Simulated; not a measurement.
# Fe2Pt: energy and stress against strain

The task, for Fe2Pt: see how energy and stress answer to the strain pattern (0, 0, 1, 0, 0, 0).

Method: DFT PBE, scalar-relativistic, plane waves, PAW.

4 further runs of the same task are left out: 1 that didn't finish, 3 set aside as unsound or not needed.

### 1 Starting point

The structure is trigonal, space group P-3m1 (No. 164). Conventional cell: a = 2.759 Å, b = 2.759 Å, c = 6.191 Å, α = 90.00°, β = 90.00°, γ = 120.00°. Fe (site symmetry 3m) is surrounded by 9 Fe at 2.45 to 2.76 Å and 3 Pt at 2.69 Å. Around Pt (site symmetry -3m) lie 6 Fe at 2.69 Å and 6 Pt at 2.76 Å.

As a file:

```cif
data_structure
_symmetry_space_group_name_H-M 'P-3m1'
_symmetry_Int_Tables_number 164
_cell_length_a 2.7594
_cell_length_b 2.7594
_cell_length_c 6.1910
_cell_angle_alpha 90.000
_cell_angle_beta 90.000
_cell_angle_gamma 120.000
_cell_volume 40.83
loop_
_atom_site_label
_atom_site_type_symbol
_atom_site_symmetry_multiplicity
_atom_site_Wyckoff_symbol
_atom_site_fract_x
_atom_site_fract_y
_atom_site_fract_z
_atom_site_occupancy
Fe1 Fe 2 d 0.33333 0.66667 0.65054 1
Pt1 Pt 1 a 0.00000 0.00000 0.00000 1
```

It goes back to an entry of the Materials Project, which need not be the stable form.

This cell was relaxed beforehand with the same method: volume 13.61 Å³/atom, gap on the mesh none (metal), site moments up to 2.8 μB.

### 2 The reference: the undisturbed cell on the scan's mesh

Contents of input.yaml:

```yaml
crystal:
  lattice:
    - [2.7594431263, 0.0, 0.0]
    - [-1.3797215632, 2.3897478477, 0.0]
    - [0.0, 0.0, 6.1910165817]
  atoms:
    - { symbol: Fe, position: [0.3333333333, 0.6666666667, 0.6505387841], spin: 3.08 }
    - { symbol: Fe, position: [0.6666666667, 0.3333333333, 0.3494612159], spin: 3.08 }
    - { symbol: Pt, position: [0.0, 0.0, 0.0], spin: 0.35 }
basis:
  ecutwfc: 420
kpoints:
  mp_grid: { grid: [18, 18, 8] }
hamiltonian:
  xc: pbe
scf:
  occupations: { method: gaussian, width: 0.15 }
output:
  forces: true
  stress: true
  eigenvalues: true
  populations: true
  write_density: true
  write_potential: true
  elf: true
  volumetric_format: npy
magnetization:
  spin_polarized: true
```

Launch:

```
$ dft run input.yaml --threads 1 --pin off --max-ram 2560MiB --backend cpu --events-out ev --progress --plain --runs-dir out
```

What it wrote, cut to the lines that bear on the results:

```text
Warning: RAYON_NUM_THREADS=1 ignored (pool sized by the plan → 1); use --threads N
[...]
Pseudopotentials: kind: paw
Pseudopotential: Fe, paw, valence charge 16, recommended cutoff 420 eV (normal), Fe.paw
Pseudopotential: Pt, paw, valence charge 18, recommended cutoff 420 eV (normal), Pt.paw
Functional definition: PBE
[...]
Crystal: 3 atoms, lattice volume = 40.826 Å³
Basis set: ecut = 420 eV, 795 PW (Γ), exchange–correlation on 40×40×90 points (8 copies of the dense FFT grid, shifted against one another)
Bands: 34, of which v1, the nominal top of the filled ones, is band 25 counted from 1 (24 counted from 0)
Symmetry: 12 space group operations
Space group: P-3m1 (ITA 164), of the structure as read, at distance tolerance 3.4e-5 Å
Magnetic group: BNS 164.85 (UNI 1315), of the structure as read, at distance tolerance 3.4e-5 Å
k-points: 266 of 2592
[...]
Starting moments: Σ|m| = 6.51 μB on 3 of 3 sites
[...]
SCF iter   1: F=—  HF=-21483.589168 eV  |F-HF|=—  |Δ(HF+E_count)|=         —  Δρ=5.36e-2 (↑4.07e-2 ↓5.36e-2)  dr2=6.75e0  dr2_m=9.60e-2  M=5.811 μB ∫|m|=5.895 μB  β_m=0.30  ethr=3.10e-3  ⟨swp⟩=5.0  Hψ=59602  notcnv=0
[...]
spin=Collinear: Kerker preconditioning applied to the charge; magnetization (m = ρ↑ − ρ↓) channel mixes plain (no charge-response kernel on spin).
[...]
SCF iter  12: F=-21484.034373 eV  HF=-21484.034373 eV  |F-HF|=1.90e-8  |Δ(HF+E_count)|=  4.80e-10  Δρ=3.35e-6 (↑1.64e-6 ↓3.35e-6)  dr2=1.97e-8  dr2_m=3.21e-10  M=5.906 μB ∫|m|=6.142 μB  ethr=1.63e-11  ⟨swp⟩=10.3  Hψ=103326  notcnv=0
[...]
the search or the solves at the SCF's close seem to have found levels that the self-consistency loop had missed (the run counts 1). By its estimate they hold under 1e-12 electrons; where the run keeps them, the occupations were computed again with them
SCF converged after 12 iterations
Magnetization: 5.9061 μB (27.9531 up, 22.0469 down)
Absolute magnetization: 6.1428 μB (∫|ρ↑−ρ↓|, with the PAW one-centre terms)
Spin contamination: 0.1247 ħ² per cell (⟨S²⟩ above its minimum at these occupations)
Per-site moments (μB) at R_I (Å): [(2.804543743140904, 1.0114734504640688), (2.8045437431409046, 1.0114734504640688), (0.3153571941629375, 1.108312737418514)]
Free energy (F): -21484.034373 eV
[...]
E sigma→0 (E₀):  -21484.017178 eV
Entropy (-TS):   -0.034389 eV (-11.463 meV/atom)
Fermi energy:    19.067444 eV
[...]
--- Forces (eV/Å), atoms counted from 1 ---
  atom   1  Fe     0.00000000    -0.00000000     0.01007640
  atom   2  Fe     0.00000000     0.00000000    -0.01007640
  atom   3  Pt     0.00000000     0.00000000     0.00000000
[...]
--- Stress (GPa, compression-positive) ---
       -0.056162      -0.000000      -0.000000
        0.000000      -0.056162      -0.000000
       -0.000000      -0.000000       0.210614
  P = ⅓ Tr σ = 0.0328 GPa (0.328 kbar)
--- Band table (eV; the first three rows and the last of 532) ---
[...]
--- Löwdin populations: 3 sites ---
  site symbol       q [e]    m [muB]
     0     Fe     15.6862     2.8638
     1     Fe     15.6862     2.8638
     2     Pt     18.0213     0.3264
  spilling = 0.012125 (of n_electrons = 50.000000)
```

It took 62 s on 1 thread of Intel Xeon Platinum 8259CL at 2.50GHz (Skylake/Cascade Lake), shared host; peak memory 0.84 GiB.

Site by site:

```
atom  moment in the atom's sphere (μB)  Löwdin electrons
 Fe1                              2.80             15.69
 Fe2                              2.80             15.69
 Pt3                              0.32             18.02
```

The Löwdin counts miss 0.61 of the 50 electrons, which the atomic orbitals do not span, so they are no charges.

Density in a lattice plane of the grid's cell (edges 2.76 and 6.19 Å, at 0.000 of the third edge), which holds Pt.

Values in e/Å³, 12 rows by 6 columns:
```
 6.53  3.72  0.73  0.31  0.73  3.72
 0.76  0.55  0.30  0.22  0.30  0.54
 0.25  0.25  0.29  0.34  0.29  0.25
 0.19  0.23  0.49  0.94  0.49  0.24
 0.18  0.22  0.40  0.64  0.41  0.22
 0.17  0.20  0.30  0.38  0.30  0.20
 0.18  0.22  0.41  0.64  0.40  0.22
 0.19  0.24  0.49  0.94  0.49  0.23
 0.25  0.25  0.29  0.34  0.29  0.25
 0.76  0.54  0.30  0.22  0.30  0.55
 6.53  3.72  0.73  0.31  0.73  3.72
11.98  7.61  1.33  0.39  1.33  7.61
```
Columns run along the first of these edges and rows up along the second, over one cell in 6 and 12 even steps from the bottom left corner. Atoms in the plane (fractional): Pt at (0.00, 0.00).

ELF in the same plane.

Ten even steps from ' ' (0.11) to '@' (0.68):
```
@@@@%%++::--::++%%@@
%%##**--::::::--**##
====----::::::----==
------::..  ..::----
====::..      ..::==
----..    ..    ..--
--::    ..::..    ::
--::..  ..::..  ..::
----::..........::--
====----::::::----==
----::..........::--
--::..  ..::..  ..::
--::    ..::..    ::
----..    ..    ..--
====::..      ..::==
------::..  ..::----
====----::::::----==
%%##**--::::::--**##
@@@@%%++::--::++%%@@
@@@@@@++------++@@@@
```
Columns run along the first of these edges and rows up along the second, over one cell in 10 and 20 even steps from the bottom left corner. Atoms in the plane (fractional): Pt at (0.00, 0.00).

Both are smooth fields of the valence electrons: close to the nuclei they are not physical.

Spin density (up less down) in a lattice plane of the grid's cell (edges 2.76 and 6.19 Å, at 0.000 of the third edge), which holds Pt.

Ten even steps from ' ' (-0.03 e/Å³) to '@' (0.24 e/Å³):
```
##**==::..  ..::==**
**++--....  ....--++
::....  ......  ....
      ..........    
      ::--==--::    
    ..--**%%**--..  
  ..::==##@@##==::..
    ..--==++==--..  
      ....::....    
        ......      
      ....::....    
    ..--==++==--..  
  ..::==##@@##==::..
    ..--**%%**--..  
      ::--==--::    
      ..........    
::....  ......  ....
**++--....  ....--++
##**==::..  ..::==**
**++++--......--++++
```
Columns run along the first of these edges and rows up along the second, over one cell in 10 and 20 even steps from the bottom left corner. Atoms in the plane (fractional): Pt at (0.00, 0.00).

Maxima of ELF outside the ion cores: 0.46 between the atoms, 1.4 Å from Fe.

Reference values: F = -21484.0344 eV; pressure 0.03 GPa; largest force 0.010 eV/Å; gap on the mesh none (metal).

### 3 Changed: basis.precision f64, eigensolver.kind davidson

Edit input.yaml of step 2 so:

```diff
@@ -11,2 +11,3 @@
   ecutwfc: 420
+  precision: f64
 kpoints:
@@ -17,11 +18,7 @@
   occupations: { method: gaussian, width: 0.15 }
+  eigensolver: { kind: davidson }
 output:
   forces: true
+  eigenvalues: true
   stress: true
-  eigenvalues: true
-  populations: true
-  write_density: true
-  write_potential: true
-  elf: true
-  volumetric_format: npy
 magnetization:
```

Launch:

```
$ dft run input.yaml --threads 1 --pin off --max-ram 2560MiB --backend cpu --events-out ev --progress --plain --runs-dir out
```

What it wrote, cut to the lines that bear on the results:

```text
Warning: RAYON_NUM_THREADS=1 ignored (pool sized by the plan → 1); use --threads N
[...]
[... 4 set-up lines as earlier in the session ...]
[...]
Crystal: 3 atoms, lattice volume = 40.826 Å³
Basis set: ecut = 420 eV, 795 PW (Γ), exchange–correlation on 40×40×90 points (8 copies of the dense FFT grid, shifted against one another)
Bands: 34, of which v1, the nominal top of the filled ones, is band 25 counted from 1 (24 counted from 0)
[... 2 set-up lines as earlier in the session ...]
Magnetic group: BNS 164.85 (UNI 1315), of the structure as read, at distance tolerance 3.4e-5 Å
k-points: 266 of 2592
[...]
Starting moments: Σ|m| = 6.51 μB on 3 of 3 sites
[...]
SCF converged after 13 iterations
Magnetization: 5.9061 μB (27.9531 up, 22.0469 down)
Absolute magnetization: 6.1428 μB (∫|ρ↑−ρ↓|, with the PAW one-centre terms)
Spin contamination: 0.1247 ħ² per cell (⟨S²⟩ above its minimum at these occupations)
Per-site moments (μB) at R_I (Å): [(2.8045306751844916, 1.0114734504640688), (2.804530675184491, 1.0114734504640688), (0.3153675557527387, 1.108312737418514)]
Free energy (F): -21484.034373 eV
[...]
E sigma→0 (E₀):  -21484.017178 eV
Entropy (-TS):   -0.034389 eV (-11.463 meV/atom)
Fermi energy:    19.067435 eV
[...]
--- Forces (eV/Å), atoms counted from 1 ---
  atom   1  Fe    -0.00000000    -0.00000000     0.00998831
  atom   2  Fe     0.00000000     0.00000000    -0.00998831
  atom   3  Pt     0.00000000     0.00000000     0.00000000
[...]
--- Stress (GPa, compression-positive) ---
       -0.056599      -0.000000      -0.000000
       -0.000000      -0.056599      -0.000000
       -0.000000      -0.000000       0.209393
  P = ⅓ Tr σ = 0.0321 GPa (0.321 kbar)
--- Band table (eV; the first three rows and the last of 532) ---
[...]
```

It took 79 s on 1 thread of Intel Xeon Platinum 8259CL at 2.50GHz (Skylake/Cascade Lake), shared host; peak memory 0.73 GiB.

```
    run     ending  energy change  pressure (GPa)  gap (eV)  abs. moment (μB)  force (eV/Å)  cycles  time
 step 2  converged              0             0.0      0.00              6.14          0.01      12  62 s
variant  converged   0.0 meV/atom             0.0      0.00              6.14          0.01      13  79 s
```

With the changed arithmetic precision and solver the energy agrees within 0.5 meV/atom.

### 4 Setting up energy and stress against strain

The cell is strained by ε times the Voigt pattern (0, 0, 1, 0, 0, 0) (xx, yy, zz, yz, xz, xy; engineering shear), with fractional coordinates fixed (clamped ions). The stress on the pattern is the sum of the stress components weighted by it, tension positive.

### 5 ε = -0.1500

Edit input.yaml of step 2 so:

```diff
@@ -4,3 +4,3 @@
     - [-1.3797215632, 2.3897478477, 0.0]
-    - [0.0, 0.0, 6.1910165817]
+    - [0.0, 0.0, 5.2623640944]
   atoms:
@@ -22,6 +22,2 @@
   populations: true
-  write_density: true
-  write_potential: true
-  elf: true
-  volumetric_format: npy
 magnetization:
```

Launch:

```
$ dft run input.yaml --threads 1 --pin off --max-ram 2560MiB --backend cpu --events-out ev --progress --plain --runs-dir out
```

What it wrote, cut to the lines that bear on the results:

```text
Warning: RAYON_NUM_THREADS=1 ignored (pool sized by the plan → 1); use --threads N
[...]
[... 4 set-up lines as earlier in the session ...]
[...]
Crystal: 3 atoms, lattice volume = 34.702 Å³
Basis set: ecut = 420 eV, 659 PW (Γ), exchange–correlation on 40×40×72 points (8 copies of the dense FFT grid, shifted against one another)
Bands: 34, of which v1, the nominal top of the filled ones, is band 25 counted from 1 (24 counted from 0)
[... 1 set-up line as earlier in the session ...]
Space group: P-3m1 (ITA 164), of the structure as read, at distance tolerance 3.3e-5 Å
Magnetic group: BNS 164.85 (UNI 1315), of the structure as read, at distance tolerance 3.3e-5 Å
k-points: 266 of 2592
[...]
Starting moments: Σ|m| = 6.51 μB on 3 of 3 sites
[...]
Per-site moments (μB) at R_I (Å): [(2.1785273514538086, 0.9268347893173194), (2.178527351453808, 0.9268347893173194), (0.21677394110662165, 1.003661547960058)]
Free energy (F): -21482.741405 eV
[...]
E sigma→0 (E₀):  -21482.727642 eV
Entropy (-TS):   -0.027527 eV (-9.176 meV/atom)
Fermi energy:    23.121507 eV
[...]
--- Forces (eV/Å), atoms counted from 1 ---
  atom   1  Fe    -0.00000000    -0.00000000    -1.39863670
  atom   2  Fe     0.00000000     0.00000000     1.39863670
  atom   3  Pt     0.00000000    -0.00000000     0.00000000
[...]
--- Stress (GPa, compression-positive) ---
       32.460956       0.000000       0.000000
        0.000000      32.460956       0.000000
        0.000000       0.000000      77.839968
  P = ⅓ Tr σ = 47.5873 GPa (475.873 kbar)
--- Band table (eV; the first three rows and the last of 532) ---
[...]
--- Löwdin populations: 3 sites ---
  site symbol       q [e]    m [muB]
     0     Fe     15.7651     2.2542
     1     Fe     15.7651     2.2542
     2     Pt     17.9279     0.2405
  spilling = 0.010836 (of n_electrons = 50.000000)
```

Run time: 50 s. Hardware: 1 thread of Intel Xeon Platinum 8259CL at 2.50GHz (Skylake/Cascade Lake), shared host; peak memory 0.79 GiB.

Site by site:

```
atom  moment in the atom's sphere (μB)  Löwdin electrons
 Fe1                              2.18             15.77
 Fe2                              2.18             15.77
 Pt3                              0.22             17.93
```

The Löwdin counts miss 0.54 of the 50 electrons, which the atomic orbitals do not span, so they are no charges.

### 6 At ε = 0.1125

Edit input.yaml of step 5 so:

```diff
@@ -4,3 +4,3 @@
     - [-1.3797215632, 2.3897478477, 0.0]
-    - [0.0, 0.0, 5.2623640944]
+    - [0.0, 0.0, 6.8875059471]
   atoms:
```

Launch:

```
$ dft run input.yaml --threads 1 --pin off --max-ram 2560MiB --backend cpu --events-out ev --progress --plain --runs-dir out
```

What it wrote, cut to the lines that bear on the results:

```text
Warning: RAYON_NUM_THREADS=1 ignored (pool sized by the plan → 1); use --threads N
[...]
[... 4 set-up lines as earlier in the session ...]
[...]
Crystal: 3 atoms, lattice volume = 45.419 Å³
Basis set: ecut = 420 eV, 869 PW (Γ), exchange–correlation on 40×40×96 points (8 copies of the dense FFT grid, shifted against one another)
Bands: 34, of which v1, the nominal top of the filled ones, is band 25 counted from 1 (24 counted from 0)
[... 1 set-up line as earlier in the session ...]
Space group: P-3m1 (ITA 164), of the structure as read, at distance tolerance 3.6e-5 Å
Magnetic group: BNS 164.85 (UNI 1315), of the structure as read, at distance tolerance 3.6e-5 Å
k-points: 266 of 2592
[...]
Starting moments: Σ|m| = 6.51 μB on 3 of 3 sites
[...]
Per-site moments (μB) at R_I (Å): [(2.965232208090889, 1.0786932113015066), (2.965232208090889, 1.0786932113015066), (0.2644153792401192, 1.138270289604906)]
Free energy (F): -21483.689874 eV
[...]
E sigma→0 (E₀):  -21483.666064 eV
Entropy (-TS):   -0.047620 eV (-15.873 meV/atom)
Fermi energy:    16.715684 eV
[...]
--- Forces (eV/Å), atoms counted from 1 ---
  atom   1  Fe     0.00000000    -0.00000000     0.71734704
  atom   2  Fe    -0.00000000     0.00000000    -0.71734704
  atom   3  Pt    -0.00000000     0.00000000     0.00000000
[...]
--- Stress (GPa, compression-positive) ---
      -13.130183      -0.000000      -0.000000
       -0.000000     -13.130183      -0.000000
       -0.000000      -0.000000     -19.414668
  P = ⅓ Tr σ = -15.2250 GPa (-152.250 kbar)
--- Band table (eV; the first three rows and the last of 532) ---
[...]
--- Löwdin populations: 3 sites ---
  site symbol       q [e]    m [muB]
     0     Fe     15.6598     3.0022
     1     Fe     15.6598     3.0022
     2     Pt     18.0464     0.2743
  spilling = 0.012681 (of n_electrons = 50.000000)
```

Run time: 59 s. Hardware: 1 thread of Intel Xeon Platinum 8259CL at 2.50GHz (Skylake/Cascade Lake), shared host; peak memory 0.87 GiB.

### 7 ε = -0.0750

Edit input.yaml of step 6 so:

```diff
@@ -4,3 +4,3 @@
     - [-1.3797215632, 2.3897478477, 0.0]
-    - [0.0, 0.0, 6.8875059471]
+    - [0.0, 0.0, 5.7266903381]
   atoms:
```

Launch:

```
$ dft run input.yaml --threads 1 --pin off --max-ram 2560MiB --backend cpu --events-out ev --progress --plain --runs-dir out
```

What it wrote, cut to the lines that bear on the results:

```text
[...]
SCF converged after 12 iterations
Magnetization: 5.4786 μB (27.7393 up, 22.2607 down)
Absolute magnetization: 5.6604 μB (∫|ρ↑−ρ↓|, with the PAW one-centre terms)
Spin contamination: 0.1127 ħ² per cell (⟨S²⟩ above its minimum at these occupations)
Per-site moments (μB) at R_I (Å): [(2.5774257748044764, 0.9683621110692918), (2.5774257748044755, 0.9683621110692918), (0.2801534248834829, 1.0551619144359372)]
Free energy (F): -21483.740659 eV
[...]
E sigma→0 (E₀):  -21483.724191 eV
Entropy (-TS):   -0.032937 eV (-10.979 meV/atom)
Fermi energy:    20.881818 eV
[...]
--- Forces (eV/Å), atoms counted from 1 ---
  atom   1  Fe     0.00000000     0.00000000    -0.37900891
  atom   2  Fe     0.00000000    -0.00000000     0.37900891
  atom   3  Pt     0.00000000     0.00000000     0.00000000
[...]
--- Stress (GPa, compression-positive) ---
       11.892610       0.000000       0.000000
        0.000000      11.892610      -0.000000
        0.000000      -0.000000      31.755742
  P = ⅓ Tr σ = 18.5137 GPa (185.137 kbar)
--- Band table (eV; the first three rows and the last of 532) ---
[...]
--- Löwdin populations: 3 sites ---
  site symbol       q [e]    m [muB]
     0     Fe     15.7185     2.6495
     1     Fe     15.7185     2.6495
     2     Pt     17.9863     0.2949
  spilling = 0.011536 (of n_electrons = 50.000000)
```

Wall time 54 s (1 thread of Intel Xeon Platinum 8259CL at 2.50GHz (Skylake/Cascade Lake), shared host); peak memory 0.79 GiB.

[end of part 1 of 2]
